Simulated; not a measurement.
# ScCu4Sn: one candidate structure, part 2 of 2

Where does ScCu4Sn go from the start given, structure listed in a database for this formula (F-43m, No. 216)?

DFT PBEsol, scalar-relativistic, plane waves, PAW.

## 4. Relaxing cell and atoms

input.yaml

```yaml
crystal:
  lattice:
    - [0.0, 3.5044751405, 3.5044751405]
    - [3.5044751405, 0.0, 3.5044751405]
    - [3.5044751405, 3.5044751405, 0.0]
  atoms:
    - { symbol: Sc, position: [0.0, 0.0, 0.0] }
    - { symbol: Cu, position: [0.6254808549, 0.1235574352, 0.6254808549] }
    - { symbol: Cu, position: [0.6254808549, 0.6254808549, 0.1235574352] }
    - { symbol: Cu, position: [0.6254808549, 0.6254808549, 0.6254808549] }
    - { symbol: Cu, position: [0.1235574352, 0.6254808549, 0.6254808549] }
    - { symbol: Sn, position: [0.25, 0.25, 0.25] }
basis:
  ecutwfc: 420
kpoints:
  mp_grid: { grid: [10, 10, 10] }
hamiltonian:
  xc: pbesol
scf:
  occupations: { method: gaussian, width: 0.1 }
output:
  forces: true
  stress: true
  eigenvalues: true
relax:
  adjacent_minimum: "off"
  f_tol: 0.01
  max_steps: 80
  cell: { stress_tol: 0.05 }
```

Command:

```console
$ dft run input.yaml --threads 1 --pin off --max-ram 2560MiB --backend cpu --events-out ev --progress --plain --runs-dir out
```

The log of the run, cut to the lines that bear on the results:

```text
Warning: RAYON_NUM_THREADS=1 ignored (pool sized by the plan → 1); use --threads N
[...]
Pseudopotentials: kind: paw
Pseudopotential: Sc, paw, valence charge 11, recommended cutoff 420 eV (normal), Sc.paw
Pseudopotential: Cu, paw, valence charge 19, recommended cutoff 420 eV (normal), Cu.paw
Pseudopotential: Sn, paw, valence charge 14, recommended cutoff 420 eV (normal), Sn.paw
Functional definition: PBEsol
[...]
Crystal: 6 atoms, lattice volume = 86.079 Å³
Basis set: ecut = 420 eV, 1687 PW (Γ), exchange–correlation on 72×72×72 points (8 copies of the dense FFT grid, shifted against one another)
Bands: 61, of which v1, the nominal top of the filled ones, is band 51 counted from 1 (50 counted from 0)
Symmetry: 24 space group operations
Space group: F-43m (ITA 216), of the structure as read, at distance tolerance 4.4e-5 Å
k-points: 47 of 1000 (time reversal used)
[...]
  P = ⅓ Tr σ = -0.0271 GPa (-0.271 kbar)
--- Band table (eV; the first three rows and the last of 47) ---
[...]
--- Relaxed structure (2 steps of the walk, 2 accepted, 1 SCFs on fresh bases) ---
  F+E_penalty+E_count = -34417.66051598 eV   max|allowed force component| = 1.568e-3 eV/Å   (the final SCF, on the basis selected at the relaxed cell)
  cell:  # Å, volume = 85.9575 Å³
    - [2.292917414803016e-34, 3.5028204116092247, 3.5028204116092247]
    - [3.5028204116092247, 9.9359754641464e-34, 3.5028204116092247]
    - [3.5028204116092247, 3.5028204116092247, 1.1719355675659858e-33]
  atoms:
    - { symbol: Sc, position: [1.5613800352445176e-17, 1.5613800352445176e-17, 1.5611222215137352e-17] }
    - { symbol: Cu, position: [0.6254712966551847, 0.12358611003444597, 0.6254712966551846] }
    - { symbol: Cu, position: [0.6254712966551847, 0.6254712966551847, 0.12358611003444597] }
    - { symbol: Cu, position: [0.6254712966551847, 0.6254712966551847, 0.6254712966551847] }
    - { symbol: Cu, position: [0.12358611003444597, 0.6254712966551847, 0.6254712966551846] }
    - { symbol: Sn, position: [0.25, 0.25, 0.25] }
```

It took 2.2 min on 1 thread of Intel Xeon at 2.50GHz (Skylake/Cascade Lake), shared host; peak memory 0.53 GiB.

The steps of the relaxation:

```csv
step,E - E(step 1) (eV/cell),largest force component (eV/Å),pressure (GPa),volume (Å³)
1,0.0000,0.0027,-0.20,86.08
2,-0.0001,0.0016,-0.03,85.96
3,-0.0001,0.0016,-0.03,85.96
```

Step 1 is the start. Step 3 repeats the geometry before it on a plane-wave basis chosen anew for that cell, so its energy need not be comparable with the rows above.

Lengths and angles in the start's conventional setting:

|  | before | after | change |
| --- | --- | --- | --- |
| a (Å) | 7.009 | 7.006 | 0.0 % |
| b (Å) | 7.009 | 7.006 | 0.0 % |
| c (Å) | 7.009 | 7.006 | 0.0 % |
| volume (Å³/atom) | 14.35 | 14.33 | -0.1 % |
| shortest distance (Å) | 2.469 | 2.468 | 0.0 % |
| space group (0.01 Å) | F-43m | F-43m | same |

Forces and stress were held to the start's 24 operations: a distortion of lower symmetry was not tested.

## 5. Changed: mp_grid.grid [12, 12, 12], hubbard.sites [{species: Cu, l: d, u_eff: 6.0}], hubbard.double_counting amf

input.yaml

```yaml
crystal:
  lattice:
    - [0.0, 3.5028204116, 3.5028204116]
    - [3.5028204116, 0.0, 3.5028204116]
    - [3.5028204116, 3.5028204116, 0.0]
  atoms:
    - { symbol: Sc, position: [0.0, 0.0, 0.0] }
    - { symbol: Cu, position: [0.6254712967, 0.12358611, 0.6254712967] }
    - { symbol: Cu, position: [0.6254712967, 0.6254712967, 0.12358611] }
    - { symbol: Cu, position: [0.6254712967, 0.6254712967, 0.6254712967] }
    - { symbol: Cu, position: [0.12358611, 0.6254712967, 0.6254712967] }
    - { symbol: Sn, position: [0.25, 0.25, 0.25] }
basis:
  ecutwfc: 420
kpoints:
  mp_grid: { grid: [12, 12, 12] }
hamiltonian:
  xc: pbesol
  hubbard: { sites: [{ species: Cu, l: d, u_eff: 6.0 }], double_counting: amf }
scf:
  occupations: { method: gaussian, width: 0.1 }
output:
  forces: true
  eigenvalues: true
  stress: true
```

Command:

```console
$ dft run input.yaml --threads 1 --pin off --max-ram 2560MiB --backend cpu --events-out ev --progress --plain --runs-dir out
```

The log of the run, cut to the lines that bear on the results:

```text
Warning: RAYON_NUM_THREADS=1 ignored (pool sized by the plan → 1); use --threads N
Sc: projections on atomic orbitals take those of the free atom [Ne] 3s2 3p6 3d1 4s2, of charge +0.00 (hamiltonian.pseudopotentials.projection_atoms); the dataset's partial waves leave at most 3.7e-7 of an orbital's norm unspanned inside its sphere
Cu: projections on atomic orbitals take those of the free atom [Ne] 3s2 3p6 3d10 4s1, of charge +0.00 (hamiltonian.pseudopotentials.projection_atoms); the dataset's partial waves leave at most 2.0e-6 of an orbital's norm unspanned inside its sphere
Sn: projections on atomic orbitals take those of the free atom [Kr] 4d10 5s2 5p2, of charge +0.00 (hamiltonian.pseudopotentials.projection_atoms); the dataset's partial waves leave at most 5.0e-6 of an orbital's norm unspanned inside its sphere
[...]
[... 1 set-up line as earlier in the session ...]
[...]
SCF converged after 12 iterations
Free energy (F): -34417.664185 eV
[...]
E sigma→0 (E₀):  -34417.654578 eV
Entropy (-TS):   -0.019215 eV (-3.203 meV/atom)
Fermi energy:    16.274882 eV
[...]
DFT+U double counting: amf (around mean field; hamiltonian.hubbard.double_counting)
--- Forces (eV/Å), atoms counted from 1 ---
  atom   1  Sc     0.00000000    -0.00000000    -0.00000000
  atom   2  Cu     0.00084604    -0.00084604     0.00084604
  atom   3  Cu     0.00084604     0.00084604    -0.00084604
  atom   4  Cu    -0.00084604    -0.00084604    -0.00084604
  atom   5  Cu    -0.00084604     0.00084604     0.00084604
  atom   6  Sn    -0.00000000    -0.00000000     0.00000000
[...]
--- Stress (GPa, compression-positive) ---
       -0.063814       0.000000      -0.000000
        0.000000      -0.063814       0.000000
       -0.000000       0.000000      -0.063814
  P = ⅓ Tr σ = -0.0638 GPa (-0.638 kbar)
--- Band table (eV; the first three rows and the last of 72) ---
[...]
Occupation matrices written to <dir>
```

Wall time 2 min (1 thread of Intel Xeon at 2.50GHz (Skylake/Cascade Lake), shared host); peak memory 0.75 GiB.

| run | ending | energy change | pressure (GPa) | gap (eV) | force (eV/Å) | cycles | time |
| --- | --- | --- | --- | --- | --- | --- | --- |
| step 4 | converged | 0 | 0.0 | 0.00 | 0.00 | - | 2.2 min |
| variant | converged | -0.6 meV/atom (U changed: no physical gain or loss) | -0.1 | 0.00 | 0.00 | 12 | 2 min |

Changing the k-point mesh and Hubbard U moves the energy by -0.6 meV/atom. The U term adds an energy of its own, so the shift says nothing about which run is better.

## 6. Results

The summary covers parts 1 to 2. Changes of volume or cell count from the first structure of part 1.

Formation energies count from the elements, computed with the same settings in runs not shown here.

| quantity | value |
| --- | --- |
| cell (conventional) | a = 7.006 Å, b = 7.006 Å, c = 7.006 Å, α = 90.00°, β = 90.00°, γ = 90.00° |
| space group | F-43m (No. 216) |
| volume | 14.33 Å³/atom |
| gap on the mesh | none (metal) |
| formation energy from the elements | -0.235 eV/atom |

**Reading.** The space group stayed F-43m, and from the first guess the volume went from 14.94 to 14.33 Å³/atom. With -0.23 eV/atom it lies under the elements, which doesn't yet make it stable against other compounds of them.
